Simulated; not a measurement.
# CH₆OSi₂: a spread of methods and bases, part 2 of 2

Gaussian basis; the settings change from run to run. Earlier steps stand in the parts before.

## Step 7: PBEsol/6-31G*

This run has charge +1, multiplicity 2, D4 dispersion, high accuracy, the search for lower states set to light.

in.yaml

```yaml
crystal:
  periodic: [false, false, false]
  atoms:
    - {symbol: O, position_ang: [1.571284, -0.710476, -1.068959]}
    - {symbol: C, position_ang: [0.633605, -0.287530, -0.427836]}
    - {symbol: Si, position_ang: [-0.073302, 1.482795, -0.801127]}
    - {symbol: Si, position_ang: [-0.155312, -1.382578, 0.969163]}
    - {symbol: H, position_ang: [-1.508167, 1.344434, -1.168578]}
    - {symbol: H, position_ang: [0.012334, 2.292012, 0.444233]}
    - {symbol: H, position_ang: [0.700817, 2.109093, -1.899002]}
    - {symbol: H, position_ang: [0.551497, -2.683210, 1.044099]}
    - {symbol: H, position_ang: [-0.052696, -0.642376, 2.255477]}
    - {symbol: H, position_ang: [-1.596961, -1.573362, 0.655629]}
basis:
  gaussian: {orbitals: "6-31G*"}
total_charge: 1
magnetization: {spin_polarized: true, initial_magnetization: 1}
hamiltonian: {xc: {name: PBEsol}, dispersion: d4}
accuracy: high
scf: {lower_state_search: light}
output: {forces: true}
```

On the command line:

```sh
$ dft run in.yaml --threads 2 --pin off --events-out ev --progress --plain --max-ram 4352MiB
```

Log, shortened:

```text
Functional definition: PBEsol
  name "PBEsol"
  cite "Perdew et al., Phys. Rev. Lett. 100, 136406 (2008) doi:10.1103/PhysRevLett.100.136406"
  cite "Perdew, Burke & Ernzerhof, Phys. Rev. Lett. 77, 3865 (1996) doi:10.1103/PhysRevLett.77.3865"
  parent pbesol
[...]
1808 factors; integrals over basis functions are off by at most 3.7e-9 eV
[...]
mean field -18873.22308511 eV, -693.5781556476 hartree, gradient 4.1e-8 eV, S^2 0.752295; 0 other end points of the search recorded, 0 dependent functions left out
[...]
reference -18873.22308909 eV, -693.5781557941 hartree; 24, 23 occupied and 56, 57 virtual orbitals, 1808 factors
Total energy: -18873.28335079 eV, -693.5803703707 hartree
Atom 0 at     1.571284    -0.710476    -1.068959 Å, force    -0.989320     0.445973     0.675974 eV/Å
Atom 1 at     0.633605    -0.287530    -0.427836 Å, force     1.536485    -0.692110    -1.048993 eV/Å
Atom 2 at    -0.073302     1.482795    -0.801127 Å, force    -0.624730     1.641621    -0.374585 eV/Å
Atom 3 at    -0.155312    -1.382578     0.969163 Å, force    -0.704053    -1.043623     1.280879 eV/Å
Atom 4 at    -1.508167     1.344434    -1.168578 Å, force    -0.122878    -0.462806     0.005438 eV/Å
Atom 5 at     0.012334     2.292012     0.444233 Å, force     0.199222    -0.262468     0.347351 eV/Å
Atom 6 at     0.700817     2.109093    -1.899002 Å, force     0.290911    -0.241714    -0.132003 eV/Å
Atom 7 at     0.551497    -2.683210     1.044099 Å, force     0.294761    -0.023582    -0.270263 eV/Å
Atom 8 at    -0.052696    -0.642376     2.255477 Å, force     0.223274     0.418060    -0.072395 eV/Å
Atom 9 at    -1.596961    -1.573362     0.655629 Å, force    -0.103674     0.220650    -0.411403 eV/Å
Dipole moment:    -0.203103     0.091767     0.139124 e Å
```

Run time: 7.5 s. Hardware: 2 threads of Arm Neoverse V1, shared host; peak memory 0.28 GiB.

Largest force 1.985 eV/Å, ⟨S²⟩ 0.752.

## Step 8: wB97/6-31G

Options: charge -1, multiplicity 2, the search for lower states set to full.

in.yaml: that of step 7 with these lines changed.

```diff
@@ -14,8 +14,7 @@
 basis:
-  gaussian: {orbitals: "6-31G*"}
-total_charge: 1
+  gaussian: {orbitals: 6-31G}
+total_charge: -1
 magnetization: {spin_polarized: true, initial_magnetization: 1}
-hamiltonian: {xc: {name: PBEsol}, dispersion: d4}
-accuracy: high
-scf: {lower_state_search: light}
+hamiltonian: {xc: {name: wB97}}
+scf: {lower_state_search: full}
 output: {forces: true}
```

Same command.

Log, shortened:

```text
Functional definition: wB97
  name "wB97"
  cite "Chai & Head-Gordon, J. Chem. Phys. 128, 084106 (2008) doi:10.1063/1.2834918"
  cite "Becke, J. Chem. Phys. 107, 8554 (1997) doi:10.1063/1.475007"
[...]
  # The coefficients of nought are those of the uniform gas.
[...]
      + integral(e_c_pw_opposite_spin*poly(b97_u_opposite, 1, cos1, cos2, cos3, cos4))
675 factors; integrals over basis functions are off by at most 1.8e-4 eV
337 factors; integrals over basis functions are off by at most 1.1e-5 eV
[...]
mean field -18929.59589719 eV, -695.6498182808 hartree, gradient 8.8e-5 eV, S^2 0.753189; 6 other end points of the search recorded, 0 dependent functions left out
[...]
reference -18929.59588705 eV, -695.6498179083 hartree; 25, 24 occupied and 31, 32 virtual orbitals, 675 factors
Total energy: -18929.59588705 eV, -695.6498179083 hartree
Atom 0 at     1.571284    -0.710476    -1.068959 Å, force     6.493125    -2.926749    -4.436228 eV/Å
Atom 1 at     0.633605    -0.287530    -0.427836 Å, force    -5.915541     2.662965     4.036053 eV/Å
Atom 2 at    -0.073302     1.482795    -0.801127 Å, force     0.641990    -2.330258     0.764269 eV/Å
Atom 3 at    -0.155312    -1.382578     0.969163 Å, force     0.757745     1.697560    -1.723559 eV/Å
Atom 4 at    -1.508167     1.344434    -1.168578 Å, force    -0.793921     0.569615    -0.212047 eV/Å
Atom 5 at     0.012334     2.292012     0.444233 Å, force    -0.265728     0.897432     0.348418 eV/Å
Atom 6 at     0.700817     2.109093    -1.899002 Å, force     0.109554     0.432598    -0.357573 eV/Å
Atom 7 at     0.551497    -2.683210     1.044099 Å, force     0.079864    -0.518918     0.226705 eV/Å
Atom 8 at    -0.052696    -0.642376     2.255477 Å, force    -0.285586    -0.083975     0.956905 eV/Å
Atom 9 at    -1.596961    -1.573362     0.655629 Å, force    -0.821503    -0.400271     0.397057 eV/Å
Dipole moment:    -0.447096     0.201594     0.305558 e Å
```

It took 18 s on 2 threads of Arm Neoverse V1, shared host.

Largest force 8.391 eV/Å, ⟨S²⟩ 0.753.

## Step 9: LC-wPBE/def2-SVPD

in.yaml: that of step 8 with these lines changed.

```diff
@@ -14,7 +14,4 @@
 basis:
-  gaussian: {orbitals: 6-31G}
-total_charge: -1
-magnetization: {spin_polarized: true, initial_magnetization: 1}
-hamiltonian: {xc: {name: wB97}}
-scf: {lower_state_search: full}
+  gaussian: {orbitals: def2-SVPD}
+hamiltonian: {xc: {name: LC-wPBE}}
 output: {forces: true}
```

Launched as before.

Log, shortened:

```text
Functional definition: LC-wPBE
  name "LC-wPBE"
  cite "Vydrov & Scuseria, J. Chem. Phys. 125, 234109 (2006) doi:10.1063/1.2409292"
  cite "Heyd & Scuseria, J. Chem. Phys. 120, 7274 (2004) doi:10.1063/1.1668634"
  cite "Ernzerhof & Perdew, J. Chem. Phys. 109, 3313 (1998) doi:10.1063/1.476928"
  cite "Perdew, Burke & Ernzerhof, Phys. Rev. Lett. 77, 3865 (1996) doi:10.1103/PhysRevLett.77.3865"
  parent pbe
[...]
1194 factors; their error is unknown
668 factors; integrals over basis functions are off by at most 1.8e-5 eV
[...]
mean field -18921.66818275 eV, -695.3584801489 hartree, gradient 3.9e-5 eV, S^2 0.000000; 0 other end points of the search recorded, 0 dependent functions left out
[...]
reference -18921.66818276 eV, -695.3584801492 hartree; 24, 24 occupied and 115, 115 virtual orbitals, 1194 factors
Total energy: -18921.66818276 eV, -695.3584801492 hartree
Atom 0 at     1.571284    -0.710476    -1.068959 Å, force     0.183872    -0.083098    -0.125989 eV/Å
Atom 1 at     0.633605    -0.287530    -0.427836 Å, force    -0.234557     0.105818     0.160440 eV/Å
Atom 2 at    -0.073302     1.482795    -0.801127 Å, force     0.025545    -0.028404    -0.008078 eV/Å
Atom 3 at    -0.155312    -1.382578     0.969163 Å, force     0.027338     0.004935    -0.027494 eV/Å
Atom 4 at    -1.508167     1.344434    -1.168578 Å, force    -0.034515    -0.012105    -0.013422 eV/Å
Atom 5 at     0.012334     2.292012     0.444233 Å, force     0.010135     0.015796     0.034263 eV/Å
Atom 6 at     0.700817     2.109093    -1.899002 Å, force     0.023701     0.001694    -0.022984 eV/Å
Atom 7 at     0.551497    -2.683210     1.044099 Å, force     0.022434    -0.022645    -0.008778 eV/Å
Atom 8 at    -0.052696    -0.642376     2.255477 Å, force     0.010817     0.022725     0.029551 eV/Å
Atom 9 at    -1.596961    -1.573362     0.655629 Å, force    -0.034769    -0.004714    -0.017510 eV/Å
Dipole moment:    -0.335023     0.151023     0.228915 e Å
```

Run time: 3.5 s. Hardware: 2 threads of Arm Neoverse V1, shared host; peak memory 0.26 GiB.

Largest force 0.303 eV/Å, dipole 2.08 D.

## Step 10: RPBE/STO-3G

This run has charge +1, multiplicity 2, restricted open-shell orbitals, a grid of angular degree 47.

in.yaml: that of step 9 with these lines changed.

```diff
@@ -14,4 +14,5 @@
 basis:
-  gaussian: {orbitals: def2-SVPD}
-hamiltonian: {xc: {name: LC-wPBE}}
-output: {forces: true}
+  gaussian: {orbitals: STO-3G, final_grid: {core_spheres: 20, valence_spheres: 16, degree: 47}}
+total_charge: 1
+magnetization: {spin_polarized: false, initial_magnetization: 1}
+hamiltonian: {xc: {name: RPBE}}
```

Same command.

Log:

```text
Functional definition: RPBE
  name "RPBE"
  cite "Hammer, Hansen & Nørskov, Phys. Rev. B 59, 7413 (1999) doi:10.1103/PhysRevB.59.7413"
  cite "Perdew, Burke & Ernzerhof, Phys. Rev. Lett. 77, 3865 (1996) doi:10.1103/PhysRevLett.77.3865"
  parameter kappa = 0.804
  parameter beta = 0.06672455060314922
  exchange = rpbe_x(kappa = kappa, mu = beta*pi^2/3)
  correlation = pbe_c(beta = beta)
412 factors; integrals over basis functions are off by at most 3.5e-5 eV
mean field evaluation 1: about -18702.6883 eV, gradient 2.9e1 eV
mean field evaluation 2: about -18702.6124 eV, gradient 2.9e1 eV
mean field evaluation 4: about -18704.9083 eV, gradient 1.2e1 eV
mean field evaluation 8: about -18705.3851 eV, gradient 1.9e-1 eV
mean field evaluation 16: about -18535.6360 eV, gradient 1.2e2 eV
mean field -18705.38517520 eV, -687.4102262231 hartree, gradient 1.2e-5 eV, S^2 0.750000; 0 other end points of the search recorded, 0 dependent functions left out
reference -18705.38520111 eV, -687.4102271753 hartree; 24, 23 occupied and 10, 11 virtual orbitals, 412 factors
Total energy: -18705.38520111 eV, -687.4102271753 hartree
```

It took 2 s on 2 threads of Arm Neoverse V1, shared host.

## Step 11: All runs side by side

```
            level  charge  multiplicity               geometry  functions  energy (eV)   time
  wPBEh/def2-SVPD       0             1                 shaken        139   -18919.228  2.1 s
revPBE/def2-mTZVP       0             1                 shaken        105   -18930.656  1.6 s
  RPBE/def2-mTZVP       0             1                 shaken        105   -18927.957  1.6 s
       B97/6-31G*      -1             2                relaxed         80   -18931.005   24 s
     HSE06/6-31G*       1             2  relaxed, point charge         80   -18918.781  3.8 s
    PBEsol/6-31G*       1             2                relaxed         80   -18873.283  7.5 s
       wB97/6-31G      -1             2                relaxed         56   -18929.596   18 s
LC-wPBE/def2-SVPD       0             1                relaxed        139   -18921.668  3.5 s
      RPBE/STO-3G       1             2                relaxed         34   -18705.385    2 s
```

## Step 12: Outcome

This closing draws on all 2 parts.

| quantity | value |
| --- | --- |
| runs | 9 |
| quickest | revPBE/def2-mTZVP, 1.6 s |
| slowest | B97/6-31G*, 24 s |

The runs differ in state or geometry as well as level, so their energies can't be set against each other. Run time spans a factor of 15, from revPBE/def2-mTZVP to B97/6-31G*. The jobs differ in tasks and options as well as level. At the PBE0-D4/def2-TZVP geometry and in the same state, runs without warnings or point charges leave forces up to 0.30 eV/Å (LC-wPBE/def2-SVPD).
